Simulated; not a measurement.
# Ta3Ru: densities and their differences, part 2 of 2

Aim: see in Ta3Ru how the density differs from that of free atoms, which states sit where, how compression changes the bonding charge, how the functional moves the density and how the density follows a moved atom. The geometry is as listed and is not relaxed.

DFT r2SCAN, scalar-relativistic, plane waves, PAW. The steps go on from the part before.

**6. The same cell with LDA**

input.yaml reads:

```yaml
crystal:
  lattice:
    - [1.66909, -2.342311, 0.0]
    - [1.66909, 2.342311, 0.0]
    - [0.0, 0.0, 8.814198]
  atoms:
    - { symbol: Ta, position: [0.5, 0.5, 0.763884] }
    - { symbol: Ta, position: [0.0, 0.0, 0.5] }
    - { symbol: Ta, position: [0.5, 0.5, 0.236116] }
    - { symbol: Ru, position: [0.0, 0.0, 0.0] }
basis:
  ecutwfc: 420
  fft_grid_basis: typed
kpoints:
  mp_grid: { grid: [12, 12, 4] }
hamiltonian:
  xc: lda
  pseudopotentials: { kind: paw }
scf:
  occupations: { method: gaussian, width: 0.05 }
output:
  forces: true
  stress: true
  eigenvalues: true
  bader: true
  write_density: true
  volumetric_format: npy
```

The run is started by

```console
> dft run input.yaml --threads 1 --pin off --max-ram 2560MiB --backend cpu --events-out ev --progress --plain --runs-dir out
```

Log (excerpt; [...] marks lines left out):

```text
Warning: RAYON_NUM_THREADS=1 ignored (pool sized by the plan → 1); use --threads N
[...]
Pseudopotentials: kind: paw
Pseudopotential: Ta, paw, valence charge 13, recommended cutoff 420 eV (normal), Ta.paw
Pseudopotential: Ru, paw, valence charge 16, recommended cutoff 420 eV (normal), Ru.paw
Functional definition: SPW92
[...]
Crystal: 4 atoms, lattice volume = 68.919 Å³
Basis set: ecut = 420 eV, 1367 PW (Γ)
Bands: 33, of which v1, the nominal top of the filled ones, is band 28 counted from 1 (27 counted from 0)
Symmetry: 8 space group operations
Space group: Cmmm (ITA 65), of the structure as read, at distance tolerance 4.1e-5 Å
k-points: 129 of 576
[...]
SCF iter   1: F=—  HF=-34806.413233 eV  |F-HF|=—  |Δ(HF+E_count)|=         —  Δρ=3.19e-2  dr2=2.84e0  ethr=1.77e-3  ⟨swp⟩=4.8  Hψ=14850  notcnv=0
[...]
SCF iter   8: F=-34806.307852 eV  HF=-34806.307852 eV  |F-HF|=2.00e-9  |Δ(HF+E_count)|=   5.57e-9  Δρ=1.67e-6  dr2=2.63e-9  ethr=1.82e-10  ⟨swp⟩=7.7  Hψ=15582  notcnv=0
[...]
SCF converged after 8 iterations
Free energy (F): -34806.307852 eV
[...]
E sigma→0 (E₀):  -34806.304245 eV
Entropy (-TS):   -0.007214 eV (-1.804 meV/atom)
Fermi energy:    19.003265 eV
[...]
--- Forces (eV/Å), atoms counted from 1 ---
  atom   1  Ta    -0.00000000     0.00000000     0.10973050
  atom   2  Ta    -0.00000000     0.00000000     0.00000000
  atom   3  Ta     0.00000000    -0.00000000    -0.10973050
  atom   4  Ru     0.00000000     0.00000000     0.00000000
[...]
--- Stress (GPa, compression-positive) ---
      -13.676072       0.000000       0.000000
        0.000000     -12.595846       0.000000
        0.000000       0.000000     -13.707857
  P = ⅓ Tr σ = -13.3266 GPa (-133.266 kbar)
--- Band table (eV; the first three rows and the last of 129) ---
[...]
--- Bader charges: 4 sites ---
  site symbol  charge [e]  shift [e]
     0     Ta      0.3650     0.0006
     1     Ta      0.0306     0.0000
     2     Ta      0.3650     0.0006
     3     Ru     -0.7606     0.0012
  estimated error of the sums over rays = 5.9e-4 e
```

Run time: 80 s. Hardware: 1 thread of Arm Neoverse N1, shared host; peak memory 0.45 GiB.

Density with LDA less that of the base run, valid outside the PAW spheres.

The difference in a lattice plane of the grid's cell (edges 2.88 and 8.81 Å, at 0.000 of the third edge), which holds Ta and Ru.

Ten even steps from '0' (-16.75 × 10⁻³ e/Å³) to '9' (68.12 × 10⁻³ e/Å³):
```
50121210
22211122
11111111
11112111
01122211
00111110
11100011
33310133
10221220
92032302
10221220
33310133
11100011
00111110
01122211
11112111
11111111
22211122
50121210
95022205
```
Columns run along the first of these edges and rows up along the second, over one cell in 8 and 20 even steps from the bottom left corner. Atoms in the plane (fractional): Ta at (0.00, 0.50), Ru at (0.00, 0.00).

> How does the change of level move the electrons?

LDA has more density at the edge of the Ta core regions (up to 0.02 e/Å³) and less 1.8 Å from a Ta nucleus (by 0.01 e/Å³). Bader charges are Ta +0.06 to +0.41 and Ru −0.89 e with r2SCAN and Ta +0.03 to +0.36 and Ru −0.76 e with LDA.

**7. Moving Ta1 by 0.15 Å**

The shift is (-0.040, 0.128, -0.068) Å; all periodic copies of the atom move with it.

input.yaml reads:

```yaml
crystal:
  lattice:
    - [1.66909, -2.342311, 0.0]
    - [1.66909, 2.342311, 0.0]
    - [0.0, 0.0, 8.814198]
  atoms:
    - { symbol: Ta, position: [0.4608749446, 0.515370956, 0.7561605024] }
    - { symbol: Ta, position: [0.0, 0.0, 0.5] }
    - { symbol: Ta, position: [0.5, 0.5, 0.236116] }
    - { symbol: Ru, position: [0.0, 0.0, 0.0] }
basis:
  ecutwfc: 500
  fft_grid_basis: typed
kpoints:
  mp_grid: { grid: [12, 12, 4] }
hamiltonian:
  xc: r2scan
  pseudopotentials: { kind: paw }
scf:
  occupations: { method: gaussian, width: 0.05 }
output:
  forces: true
  stress: true
  eigenvalues: true
  bader: true
  write_density: true
  volumetric_format: npy
```

The run is started by

```console
> dft run input.yaml --threads 1 --pin off --max-ram 2560MiB --backend cpu --events-out ev --progress --plain --runs-dir out
```

Log (excerpt; [...] marks lines left out):

```text
Warning: RAYON_NUM_THREADS=1 ignored (pool sized by the plan → 1); use --threads N
[...]
[... 4 set-up lines as earlier in the session ...]
[...]
Crystal: 4 atoms, lattice volume = 68.919 Å³
Basis set: ecut = 500 eV, 1731 PW (Γ), exchange–correlation on 96×96×288 points (64 copies of the dense FFT grid, shifted against one another)
Bands: 33, of which v1, the nominal top of the filled ones, is band 28 counted from 1 (27 counted from 0)
Symmetry: 1 space group operations
Space group: P1 (ITA 1), of the structure as read, at distance tolerance 4.1e-5 Å
k-points: 292 of 576 (time reversal used)
[...]
SCF converged after 10 iterations
Free energy (F): -35724.052068 eV
[...]
E sigma→0 (E₀):  -35724.049103 eV
Entropy (-TS):   -0.005930 eV (-1.483 meV/atom)
Fermi energy:    19.208754 eV
[...]
--- Forces (eV/Å), atoms counted from 1 ---
  atom   1  Ta     0.24317583    -0.55700951     0.82962363
  atom   2  Ta    -0.18521537     0.26780010    -0.37978627
  atom   3  Ta     0.02847396    -0.05694229    -0.26675501
  atom   4  Ru    -0.08643475     0.34614840    -0.18309659
[...]
--- Stress (GPa, compression-positive) ---
       -5.200947       0.104720       0.202123
        0.104720      -3.185668       0.109370
        0.202123       0.109370      -5.112617
  P = ⅓ Tr σ = -4.4997 GPa (-44.997 kbar)
--- Band table (eV; the first three rows and the last of 292) ---
[...]
--- Bader charges: 4 sites ---
  site symbol  charge [e]  shift [e]
     0     Ta      0.3802     0.0004
     1     Ta      0.0636     0.0000
     2     Ta      0.4167     0.0008
     3     Ru     -0.8605     0.0012
  estimated error of the sums over rays = 5.4e-4 e
```

Wall time 5.3 min (1 thread of Arm Neoverse N1, shared host); peak memory 0.88 GiB.

Change of the density less the rigid motion of the neutral atom's own density.

About 0.17 e is rearranged in the cell. The largest gain outside the cores, 0.04 e/Å³, lies at the edge of the Ta core regions, and the largest loss, 0.04 e/Å³, at the edge of the Ta core regions.

The force on it changes by 0.86 eV/Å along the move, against it: a stiffness of about 5.7 eV/Å² for this sublattice shift.

**8. What came out**

What follows sums up all 2 parts.

| quantity | value |
| --- | --- |
| gap on the mesh | none (metal) |
| pressure | -4.5 GPa |
| Bader charges | Ta +0.06 to +0.41, Ru -0.89 e |
| the states at the Fermi level | Ta 5d (60 %) and Ru 4d (35 %) |
| at 90 % volume | 23.3 GPa, gap none (metal), Bader Ta +0.06 to +0.42, Ru -0.89 e |
| with LDA | gap none (metal), -13.3 GPa, 80 s against 2.5 min |
| stiffness against the shift of Ta1 | 5.7 eV/Å² |

In words: Ru–Ta (2.67 Å): Δρ is +0.06 e/Å³ at the midpoint. Ta–Ta (2.86 Å): Δρ is +0.02 e/Å³ at the midpoint. Ru–Ta goes from 2.67 to 2.58 Å with the volume, and the deformation density at its midpoint from +0.06 to +0.07 e/Å³. LDA has more density at the edge of the Ta core regions (up to 0.02 e/Å³) and less 1.8 Å from a Ta nucleus (by 0.01 e/Å³). The runs treat Ta without spin-orbit coupling.
